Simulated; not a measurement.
**Hf2N: symmetry broken, then relaxed**

The task, for Hf2N: break the symmetry and see whether a relaxation comes back and disturb the structure and relax it again.

Program: an electronic-structure code. Level of theory: DFT PBEsol, scalar-relativistic, plane waves, PAW. These are calculated values, not measurements.

1 further run of the same task is left out (set aside as unsound or not needed).

**1. The structure to begin with**

The structure is tetragonal, space group P4_2/mnm (No. 136). Conventional cell: a = 5.296 Å, b = 5.296 Å, c = 3.227 Å, α = 90.00°, β = 90.00°, γ = 90.00°. Hf (site symmetry m2m) is surrounded by 3 N at 2.21 to 2.22 Å. Around N (site symmetry mmm) lie 6 Hf at 2.21 to 2.22 Å.

As a file:

```
CELL_PARAMETERS angstrom
5.29554 0.00000 0.00000
0.00000 5.29554 0.00000
0.00000 0.00000 3.22745
ATOMIC_POSITIONS crystal
Hf 0.29546 0.29546 0.00000
Hf 0.70454 0.70454 0.00000
Hf 0.79546 0.20454 0.50000
Hf 0.20454 0.79546 0.50000
N 0.00000 0.00000 0.00000
N 0.50000 0.50000 0.50000
```

It goes back to an entry of the Materials Project, which need not be the stable form.

It is the result of an earlier relaxation at this level (volume 15.08 Å³/atom; gap on the mesh: none (metal)).

**2. The undisturbed cell**

input.yaml

```yaml
crystal:
  lattice:
    - [5.2955389246, 0.0, 0.0]
    - [0.0, 5.2955389246, 0.0]
    - [0.0, 0.0, 3.2274489833]
  atoms:
    - { symbol: Hf, position: [0.2954633019, 0.2954633019, 0.0] }
    - { symbol: Hf, position: [0.7045366981, 0.7045366981, 0.0] }
    - { symbol: Hf, position: [0.7954633019, 0.2045366981, 0.5] }
    - { symbol: Hf, position: [0.2045366981, 0.7954633019, 0.5] }
    - { symbol: "N", position: [0.0, 0.0, 0.0] }
    - { symbol: "N", position: [0.5, 0.5, 0.5] }
basis:
  ecutwfc: 420
kpoints:
  mp_grid: { grid: [6, 6, 10] }
hamiltonian:
  xc: pbesol
scf:
  occupations: { method: gaussian, width: 0.15 }
output:
  forces: true
  stress: true
  eigenvalues: true
```

Run with:

```bash
$ dft run input.yaml --threads 2 --pin off --max-ram 5120MiB --backend cpu --events-out ev --progress --plain --runs-dir out
```

Log, shortened:

```text
Warning: RAYON_NUM_THREADS=2 ignored (pool sized by the plan → 2); use --threads N
[...]
Pseudopotentials: kind: paw
Pseudopotential: Hf, paw, valence charge 26, recommended cutoff 420 eV (normal), Hf.paw
Pseudopotential: N, paw, valence charge 5, recommended cutoff 420 eV (normal), N.paw
Functional definition: PBEsol
[...]
Crystal: 6 atoms, lattice volume = 90.506 Å³
Basis set: ecut = 420 eV, 1795 PW (Γ), exchange–correlation on 72×72×48 points (8 copies of the dense FFT grid, shifted against one another)
Bands: 69, of which v1, the nominal top of the filled ones, is band 57 counted from 1 (56 counted from 0)
Symmetry: 16 space group operations
Space group: P42/mnm (ITA 136), of the structure as read, at distance tolerance 4.5e-5 Å
[...]
SCF converged after 8 iterations
Free energy (F): -63157.108645 eV
[...]
E sigma→0 (E₀):  -63157.096894 eV
Entropy (-TS):   -0.023503 eV (-3.917 meV/atom)
Fermi energy:    21.217475 eV
[...]
--- Forces (eV/Å), atoms counted from 1 ---
  atom   1  Hf    -0.00112873    -0.00112873     0.00000000
  atom   2  Hf     0.00112873     0.00112873     0.00000000
  atom   3  Hf    -0.00112873     0.00112873     0.00000000
  atom   4  Hf     0.00112873    -0.00112873     0.00000000
  atom   5  N     -0.00000000     0.00000000     0.00000000
  atom   6  N     -0.00000000     0.00000000     0.00000000
[...]
--- Stress (GPa, compression-positive) ---
        0.050922       0.000000       0.000000
        0.000000       0.050922       0.000000
        0.000000       0.000000      -0.091966
  P = ⅓ Tr σ = 0.0033 GPa (0.033 kbar)
--- Band table (eV; the first three rows and the last of 60) ---
[...]
```

It took 6.5 s on 2 threads of Intel Xeon Platinum 8488C (Sapphire Rapids), shared host; peak memory 0.63 GiB.

Reference values: F = -63157.1086 eV; pressure 0.00 GPa; largest force 0.002 eV/Å; gap on the mesh none (metal).

**3. The disturbance**

All Hf atoms moved 0.2 Å in one direction. Displacements in the unstrained cell, with the mean shift removed:

| atom | ux (Å) | uy (Å) | uz (Å) |
| --- | --- | --- | --- |
| Hf1 | -0.008 | 0.059 | 0.030 |
| Hf2 | -0.008 | 0.059 | 0.030 |
| Hf3 | -0.008 | 0.059 | 0.030 |
| Hf4 | -0.008 | 0.059 | 0.030 |
| N5 | 0.016 | -0.118 | -0.060 |
| N6 | 0.016 | -0.118 | -0.060 |

**4. Single point of the disturbed structure**

input.yaml

```yaml
crystal:
  lattice:
    - [5.2955389246, 0.0, 0.0]
    - [0.0, 5.2955389246, 0.0]
    - [0.0, 0.0, 3.2274489833]
  atoms:
    - { symbol: Hf, position: [0.2939509552, 0.306588022, 0.0093454995] }
    - { symbol: Hf, position: [0.7030243514, 0.7156614182, 0.0093454995] }
    - { symbol: Hf, position: [0.7939509552, 0.2156614182, 0.5093454995] }
    - { symbol: Hf, position: [0.2030243514, 0.806588022, 0.5093454995] }
    - { symbol: "N", position: [0.0030246935, -0.0222494402, -0.0186909989] }
    - { symbol: "N", position: [0.5030246935, 0.4777505598, 0.4813090011] }
basis:
  ecutwfc: 420
kpoints:
  mp_grid: { grid: [6, 6, 10] }
hamiltonian:
  xc: pbesol
scf:
  occupations: { method: gaussian, width: 0.15 }
output:
  forces: true
  stress: true
  eigenvalues: true
```

Run with:

```bash
$ dft run input.yaml --threads 2 --pin off --max-ram 5120MiB --backend cpu --events-out ev --progress --plain --runs-dir out
```

Log, shortened:

```text
Warning: RAYON_NUM_THREADS=2 ignored (pool sized by the plan → 2); use --threads N
[...]
[... 4 set-up lines as earlier in the session ...]
[...]
Crystal: 6 atoms, lattice volume = 90.506 Å³
[...]
  atom   3  Hf     0.81328504    -1.21985816    -0.57422422
  atom   4  Hf     0.77042565    -1.16729155    -0.91199058
  atom   5  N     -0.07394212     2.14656195     1.49624605
  atom   6  N     -0.61105376     2.24824146     1.42234274
[...]
--- Stress (GPa, compression-positive) ---
        4.163570      -0.400469      -0.146737
       -0.400469       1.785263       0.922144
       -0.146737       0.922145       2.715833
  P = ⅓ Tr σ = 2.8882 GPa (28.882 kbar)
--- Band table (eV; the first three rows and the last of 184) ---
[...]
```

Wall time 35 s (2 threads of Intel Xeon Platinum 8488C (Sapphire Rapids), shared host); peak memory 1 GiB.

**5. Relaxing from there**

input.yaml: that of step 4 with these lines changed.

```diff
@@ -24 +24,5 @@
   eigenvalues: true
+relax:
+  adjacent_minimum: "off"
+  f_tol: 0.01
+  max_steps: 80
```

Run with:

```bash
$ dft run input.yaml --threads 2 --pin off --max-ram 5120MiB --backend cpu --events-out ev --progress --plain --runs-dir out
```

Log, shortened:

```text
Warning: output.stress: scf.convergence.dr2_threshold = 1e-7 eV (the SCF's general default) is looser than the 6e-10 eV advised for a printed stress (1e-10 eV for each atom of the cell: 6). What an SCF threshold leaves in a stress goes as its square root, and in the free energy as the [...]
Warning: RAYON_NUM_THREADS=2 ignored (pool sized by the plan → 2); use --threads N
[...]
[... 3 set-up lines as earlier in the session ...]
[...]
  F+E_penalty+E_count = -63157.10864334 eV   max|allowed force component| = 3.237e-3 eV/Å
  atoms:
    - { symbol: Hf, position: [0.29554604261400014, 0.29542023158339425, -7.614007557859706e-6] }
    - { symbol: Hf, position: [0.7044598430067786, 0.7045823941169408, 1.733137349269828e-5] }
    - { symbol: Hf, position: [0.7955382476482875, 0.20457948735308362, 0.5000173239755746] }
    - { symbol: Hf, position: [0.20445511031043778, 0.795420971492189, 0.49998472903956487] }
    - { symbol: N, position: [6.133986478937338e-6, -2.8459740179431284e-6, -8.924709143039417e-6] }
    - { symbol: N, position: [0.4999946226340171, 0.4999997614284103, 0.49999715452806864] }
```

It took 3.5 min on 2 threads of Intel Xeon Platinum 8488C (Sapphire Rapids), shared host; peak memory 1.1 GiB.

The steps of the relaxation:

| step | energy from step 1 (eV/cell) | largest force component (eV/Å) |
| --- | --- | --- |
| 1 | 0.0000 | 2.2483 |
| 2 | -0.4093 | 1.0127 |
| 3 | -0.3311 | 1.4095 |
| 4 | -0.5333 | 0.0527 |
| 5 | -0.5335 | 0.0033 |
| 6 | -0.5335 | 0.0032 |

Step 1 is the start. Step 3 was tried and not accepted.

**6. The disturbance**

Atom 6 moved 1.20 Å. Displacements in the unstrained cell, with the mean shift removed:

| atom | ux (Å) | uy (Å) | uz (Å) |
| --- | --- | --- | --- |
| Hf1 | -0.081 | -0.179 | 0.039 |
| Hf2 | -0.081 | -0.179 | 0.039 |
| Hf3 | -0.081 | -0.179 | 0.039 |
| Hf4 | -0.081 | -0.179 | 0.039 |
| N5 | -0.081 | -0.179 | 0.039 |
| N6 | 0.406 | 0.893 | -0.193 |

**7. Single point of the disturbed structure**

input.yaml

```yaml
crystal:
  lattice:
    - [5.2955389246, 0.0, 0.0]
    - [0.0, 5.2955389246, 0.0]
    - [0.0, 0.0, 3.2274489833]
  atoms:
    - { symbol: Hf, position: [0.2801282229, 0.2617288496, 0.0119694539] }
    - { symbol: Hf, position: [0.6892016191, 0.6708022458, 0.0119694539] }
    - { symbol: Hf, position: [0.7801282229, 0.1708022458, 0.5119694539] }
    - { symbol: Hf, position: [0.1892016191, 0.7617288496, 0.5119694539] }
    - { symbol: "N", position: [-0.015335079, -0.0337344523, 0.0119694539] }
    - { symbol: "N", position: [0.5766753949, 0.6686722617, 0.4401527305] }
basis:
  ecutwfc: 420
kpoints:
  mp_grid: { grid: [6, 6, 10] }
hamiltonian:
  xc: pbesol
scf:
  occupations: { method: gaussian, width: 0.15 }
output:
  forces: true
  stress: true
  eigenvalues: true
  write_density: true
  write_potential: true
  elf: true
  volumetric_format: npy
```

Run with:

```bash
$ dft run input.yaml --threads 2 --pin off --max-ram 5120MiB --backend cpu --events-out ev --progress --plain --runs-dir out
```

Log:

```text
Warning: RAYON_NUM_THREADS=2 ignored (pool sized by the plan → 2); use --threads N
Engine: dft, x86_64-unknown-linux-gnu
[... 4 set-up lines as earlier in the session ...]
  exchange = pbesol_x
  correlation = pbesol_c
Crystal: 6 atoms, lattice volume = 90.506 Å³
Basis set: ecut = 420 eV, 1795 PW (Γ), exchange–correlation on 72×72×48 points (8 copies of the dense FFT grid, shifted against one another)
Bands: 69, of which v1, the nominal top of the filled ones, is band 57 counted from 1 (56 counted from 0)
Symmetry: 1 space group operations
Space group: P1 (ITA 1), of the structure as read, at distance tolerance 4.5e-5 Å
k-points: 184 of 360 (time reversal used)
Non-local potential: Hf, projectors of the file, l = 0: 3, l = 1: 2, l = 2: 2, l = 3: 3
Non-local potential: N, projectors of the file, l = 0: 2, l = 1: 2, l = 2: 1
PAW form: soft (Blöchl's): semilocal exchange-correlation on the pseudo side does not see the compensation charge
PAW frozen core: Hf, regenerated for the run's functional, and the local potential with it (the file was generated under x = pbe(κ = 0.804, μ = 0.2195149727645171), c = pbe(β = 0.06672455060314922))
PAW frozen core: N, regenerated for the run's functional, and the local potential with it (the file was generated under x = pbe(κ = 0.804, μ = 0.2195149727645171), c = pbe(β = 0.06672455060314922))
PAW one-centre angular grid: Hf, 590 points (default); XC on 64 Gauss nodes
PAW one-centre angular grid: N, 110 points (default); XC on 64 Gauss nodes
Initial density: superposition of atomic densities (neutral atoms: chi_scale 0, normalization atom), corrected by the library's trained network
Initial wavefunctions: pseudopotential atomic-orbital guess
Functional: x = pbesol(κ = 0.804, μ = 0.12345679012345678), c = pbesol(β = 0.046)
SCF iter   1: F=—  HF=-63148.545114 eV  |F-HF|=—  |Δ(HF+E_count)|=         —  Δρ=1.39e-2  dr2=2.76e-1  ethr=1.77e-3  ⟨swp⟩=4.5  Hψ=43574  notcnv=0  defer=39
preconditioner: auto → Kerker (q_TF=auto, 2.835 Å⁻¹)  [metal: Δε(μ)=0.004 eV  Ē_g=17.578 eV  σ=0.150 eV  W_gap=0.01  n_scr=38 (ndim 8)  ℏωp=40.2 eV  f_vac=0.000  D(μ)=3.77/eV (n_scr^D=38)]
SCF iter   2: F=—  HF=-63148.507144 eV  |F-HF|=—  |Δ(HF+E_count)|=   3.80e-2  Δρ=7.74e-3  dr2=8.59e-2  ethr=2.42e-4  ⟨swp⟩=1.0  Hψ=14736  notcnv=0  defer=41
SCF iter   3: F=—  HF=-63148.500869 eV  |F-HF|=—  |Δ(HF+E_count)|=   6.28e-3  Δρ=2.54e-3  dr2=9.87e-3  ethr=7.54e-5  ⟨swp⟩=2.0  Hψ=21005  notcnv=0  defer=41
SCF iter   4: F=—  HF=-63148.491960 eV  |F-HF|=—  |Δ(HF+E_count)|=   8.91e-3  Δρ=1.34e-3  dr2=1.97e-3  ethr=8.66e-6  ⟨swp⟩=2.4  Hψ=22100  notcnv=0  defer=41
SCF iter   5: F=—  HF=-63148.491760 eV  |F-HF|=—  |Δ(HF+E_count)|=   2.00e-4  Δρ=4.52e-4  dr2=2.25e-4  ethr=1.73e-6  ⟨swp⟩=2.0  Hψ=22446  notcnv=0  defer=41
SCF iter   6: F=—  HF=-63148.491704 eV  |F-HF|=—  |Δ(HF+E_count)|=   5.58e-5  Δρ=1.77e-4  dr2=3.17e-5  ethr=1.97e-7  ⟨swp⟩=2.0  Hψ=22445  notcnv=0  defer=41
SCF iter   7: F=—  HF=-63148.491697 eV  |F-HF|=—  |Δ(HF+E_count)|=   7.24e-6  Δρ=8.58e-5  dr2=7.80e-6  ethr=2.78e-8  ⟨swp⟩=2.0  Hψ=22512  notcnv=0  defer=620
SCF iter   8: F=—  HF=-63148.491695 eV  |F-HF|=—  |Δ(HF+E_count)|=   2.53e-6  Δρ=4.91e-5  dr2=2.58e-6  ethr=6.84e-9  ⟨swp⟩=2.0  Hψ=22472  notcnv=0  defer=637
SCF iter   9: F=—  HF=-63148.491694 eV  |F-HF|=—  |Δ(HF+E_count)|=   7.85e-7  Δρ=1.47e-5  dr2=2.24e-7  ethr=2.26e-9  ⟨swp⟩=2.0  Hψ=21911  notcnv=0  defer=655
SCF iter  10: F=-63148.491694 eV  HF=-63148.491694 eV  |F-HF|=4.21e-8  |Δ(HF+E_count)|=   5.66e-8  Δρ=4.97e-6  dr2=2.56e-8  ethr=8.77e-11  ⟨swp⟩=15.0  Hψ=106024  notcnv=0
SCF 1 converged in 10 iterations: F = -63148.491694 eV  dr2 = 2.56e-8
  Residual-converged pass: ⟨swp⟩=1.0  Hψ=13436  notcnv=0  max |occ|·‖R‖ = 7.1e-9 eV (tolerance 1.0e-8 eV)  dr2=2.56e-8  dr2_onsite=4.98e-8  max |Δocc| = 1.1e-11
SCF converged after 10 iterations
Free energy (F): -63148.491694 eV
Harris-Foulkes:  -63148.491694 eV  (|F-HF|=4.21e-8)
Internal energy: -63148.449187 eV  (E = F + TS)
E sigma→0 (E₀):  -63148.470440 eV
Entropy (-TS):   -0.042507 eV (-7.085 meV/atom)
Fermi energy:    21.207960 eV
--- Per-component energies (eV) ---
  E_band       = 416.086872
  E_kinetic    = 1995.807574
  E_local      = -20206.454971  (includes V_loc(G=0)·N_el)
  E_nonlocal   = -4853.037635
  E_hartree    = 9546.164235
  E_xc         = -1320.463228
  E_vxc        = -1229.808335  (∫ρ·V_xc dr)
  E_paw        = -27485.201985  (= ΣΔE_a)
  E_vpaw       = 5617.255160  (= ΣTr[D̂ρ^β])
  E_aug_tail   = 0.000189  (compensation charges beyond the density's cutoff)
  E_ewald      = -20830.323929
  E_core_change = 5.060564  (= ΣΔE_core)
  E_smearing   = -0.042507  (= −TS)
  E_closure    = -0.000000  (closes the sum)
  Σ components = -63148.491694   (vs F -63148.491694, Δ=0.00e0)
--- Forces (eV/Å), atoms counted from 1 ---
  atom   1  Hf    -1.13370959    -0.50890422     0.25774017
  atom   2  Hf    13.93168892     0.50325219   -21.64463859
  atom   3  Hf     0.22800982     0.17341279    -0.29991431
  atom   4  Hf     1.19192270     0.58170584    -0.03592820
  atom   5  N     -0.15357775     0.39020507    -0.04428984
  atom   6  N    -14.06433271    -1.13968883    21.76703224
  max |Σ_I F_I| component: 1.72e-5 eV/Å
--- Stress (GPa, compression-positive) ---
       20.923605      -0.202157     -24.176631
       -0.202156       4.873959      -1.818580
      -24.176632      -1.818579      84.125239
  P = ⅓ Tr σ = 36.6409 GPa (366.409 kbar)
--- Band table (eV; the first three rows and the last of 184) ---
  k-point 0: bands = ["-40.6970", "-40.5588", "-40.4366", "-39.6194", "-10.4238", "-9.9200", "-9.5983", "-9.5306", "-9.4677", "-9.1775", "-9.0459", "-9.0202", "-8.8708", "-8.8388", "-8.3168", "-8.1784", "5.1165", "6.1890", "9.3050", "9.3079", "9.3470", "9.3527", "9.3553", "9.3890", "9.4156", "9.4584", "9.4675", "9.4885", "9.4955", "9.5029", "9.5205", "9.5395", "9.5603", "9.5816", "9.5961", "9.6020", "9.6086", "9.6206", "9.6350", "10.4261", "10.5082", "10.5636", "10.7120", "10.7568", "10.7996", "10.8029", "14.1889", "15.1378", "15.5061", "15.7836", "16.1789", "16.7495", "18.0411", "18.8939", "20.9186", "21.2449", "21.6805", "21.9584", "22.6704", "23.1113", "23.2298", "23.7389", "23.8644", "24.1028", "24.4804", "25.6989", "26.0356", "27.3305", "27.4640"]
  k-point 1: bands = ["-40.6951", "-40.5567", "-40.4357", "-39.6171", "-10.4780", "-9.9065", "-9.5851", "-9.5195", "-9.4553", "-9.2162", "-9.0858", "-9.0326", "-8.9129", "-8.8506", "-8.3279", "-8.1870", "5.2933", "6.3143", "9.3053", "9.3072", "9.3487", "9.3507", "9.3589", "9.3922", "9.4124", "9.4588", "9.4667", "9.4891", "9.4980", "9.5024", "9.5232", "9.5375", "9.5622", "9.5800", "9.5973", "9.6004", "9.6081", "9.6213", "9.6318", "10.4311", "10.4903", "10.5642", "10.7115", "10.7623", "10.7994", "10.8041", "14.2645", "15.2175", "15.4748", "15.6389", "16.0386", "16.9383", "18.1463", "19.0794", "20.8013", "21.1098", "21.6519", "21.7947", "22.3285", "23.0131", "23.3858", "23.8038", "23.9189", "24.1595", "24.9603", "25.7401", "26.0301", "26.8785", "27.2053"]
  k-point 2: bands = ["-40.6901", "-40.5513", "-40.4333", "-39.6109", "-10.6299", "-9.8606", "-9.5488", "-9.4878", "-9.4159", "-9.3151", "-9.1887", "-9.0713", "-9.0207", "-8.8834", "-8.3599", "-8.2042", "5.6516", "6.7442", "9.3049", "9.3066", "9.3455", "9.3543", "9.3673", "9.3982", "9.4070", "9.4605", "9.4644", "9.4912", "9.5000", "9.5079", "9.5223", "9.5403", "9.5674", "9.5753", "9.5948", "9.6010", "9.6071", "9.6235", "9.6244", "10.4416", "10.4557", "10.5483", "10.7108", "10.7716", "10.7990", "10.8102", "14.3828", "15.1896", "15.4083", "15.6440", "15.9398", "17.2636", "18.3478", "19.5368", "20.5233", "20.7521", "21.2819", "21.7197", "21.8357", "22.7565", "23.6793", "23.9862", "24.1763", "24.4704", "25.0671", "25.9196", "26.2111", "26.5713", "27.0891"]
  k-point 183: bands = ["-40.6767", "-40.5369", "-40.4273", "-39.5947", "-11.1319", "-9.7876", "-9.7198", "-9.6027", "-9.4972", "-9.3568", "-9.2049", "-9.1060", "-9.0221", "-8.9369", "-8.3949", "-8.1869", "6.0264", "8.1937", "9.3003", "9.3064", "9.3349", "9.3710", "9.3855", "9.3930", "9.4172", "9.4598", "9.4806", "9.4874", "9.5032", "9.5276", "9.5392", "9.5485", "9.5758", "9.5831", "9.5865", "9.6011", "9.6045", "9.6141", "9.6335", "10.3581", "10.4128", "10.4844", "10.7167", "10.7593", "10.7986", "10.8154", "13.7363", "15.2621", "15.6209", "16.0379", "16.6706", "17.7444", "19.0217", "19.5099", "19.6453", "20.1241", "20.3749", "20.9223", "22.3162", "22.9375", "23.4718", "24.1223", "24.1879", "24.8624", "26.1295", "27.0171", "27.0324", "27.2280", "27.6489"]
```

Run time: 56 s. Hardware: 2 threads of Intel Xeon Platinum 8488C (Sapphire Rapids), shared host; peak memory 1 GiB.

Density in a lattice plane of the grid's cell (edges 5.30 and 5.30 Å, at 0.012 of the third edge), which holds Hf and N.

Values in e/Å³, 12 rows by 12 columns:
```
 3.32  1.70  0.45  0.19  0.15  0.13  0.14  0.17  0.23  0.29  0.74  2.53
 1.15  0.65  0.29  0.18  0.15  0.15  0.20  0.69  1.87  1.35  0.59  0.89
 0.30  0.25  0.21  0.19  0.17  0.18  0.50  4.63 15.68 10.60  1.75  0.35
 0.16  0.17  0.19  0.20  0.19  0.21  0.84  9.49 32.69 22.15  3.40  0.29
 0.15  0.16  0.19  0.21  0.20  0.19  0.46  3.99 13.39  9.07  1.50  0.21
 0.14  0.16  0.22  0.29  0.26  0.18  0.21  0.58  1.45  1.04  0.32  0.16
 0.14  0.20  0.68  2.07  1.71  0.44  0.21  0.24  0.28  0.24  0.18  0.15
 0.16  0.42  4.33 16.33 13.29  2.33  0.33  0.24  0.23  0.21  0.17  0.15
 0.19  0.64  7.68 29.11 23.54  3.93  0.40  0.24  0.22  0.20  0.18  0.17
 0.39  0.50  2.92 10.69  8.68  1.54  0.27  0.20  0.19  0.19  0.23  0.33
 1.53  0.86  0.58  1.03  0.86  0.29  0.17  0.16  0.17  0.21  0.44  1.09
 3.59  1.94  0.50  0.22  0.17  0.15  0.14  0.15  0.16  0.25  0.79  2.83
```
Columns run along the first of these edges and rows up along the second, over one cell in 12 and 12 even steps from the bottom left corner. Atoms in the plane (fractional): Hf at (0.28, 0.26), Hf at (0.69, 0.67), N at (0.98, 0.97).

ELF in the same plane.

Values, 12 rows by 12 columns:
```
0.37 0.78 0.58 0.31 0.40 0.48 0.37 0.22 0.17 0.20 0.65 0.68
0.78 0.67 0.35 0.27 0.40 0.35 0.14 0.28 0.53 0.35 0.23 0.69
0.43 0.33 0.25 0.31 0.43 0.26 0.18 0.70 0.85 0.79 0.37 0.19
0.27 0.38 0.45 0.55 0.57 0.28 0.26 0.81 0.80 0.82 0.59 0.12
0.42 0.57 0.63 0.66 0.61 0.31 0.16 0.66 0.84 0.78 0.41 0.14
0.52 0.42 0.31 0.28 0.23 0.17 0.11 0.22 0.44 0.35 0.16 0.30
0.42 0.15 0.24 0.52 0.48 0.16 0.22 0.44 0.42 0.37 0.42 0.54
0.26 0.17 0.67 0.84 0.85 0.56 0.26 0.75 0.81 0.67 0.55 0.49
0.21 0.24 0.78 0.81 0.83 0.65 0.25 0.68 0.69 0.42 0.30 0.31
0.49 0.20 0.52 0.81 0.80 0.40 0.20 0.58 0.49 0.24 0.25 0.46
0.80 0.66 0.21 0.31 0.32 0.14 0.30 0.57 0.42 0.28 0.54 0.79
0.21 0.78 0.55 0.19 0.19 0.32 0.51 0.53 0.37 0.37 0.74 0.62
```
Columns run along the first of these edges and rows up along the second, over one cell in 12 and 12 even steps from the bottom left corner. Atoms in the plane (fractional): Hf at (0.28, 0.26), Hf at (0.69, 0.67), N at (0.98, 0.97).

Both are smooth fields of the valence electrons: close to the nuclei they are not physical.

Maxima of ELF outside the ion cores: 0.84 beside N, off the lines to its neighbours, 0.7 Å from N; 0.83 between the atoms, 1.8 Å from Hf; 0.82 in the shell around N, 0.7 Å from N.

(Continued in part 2 of 2.)
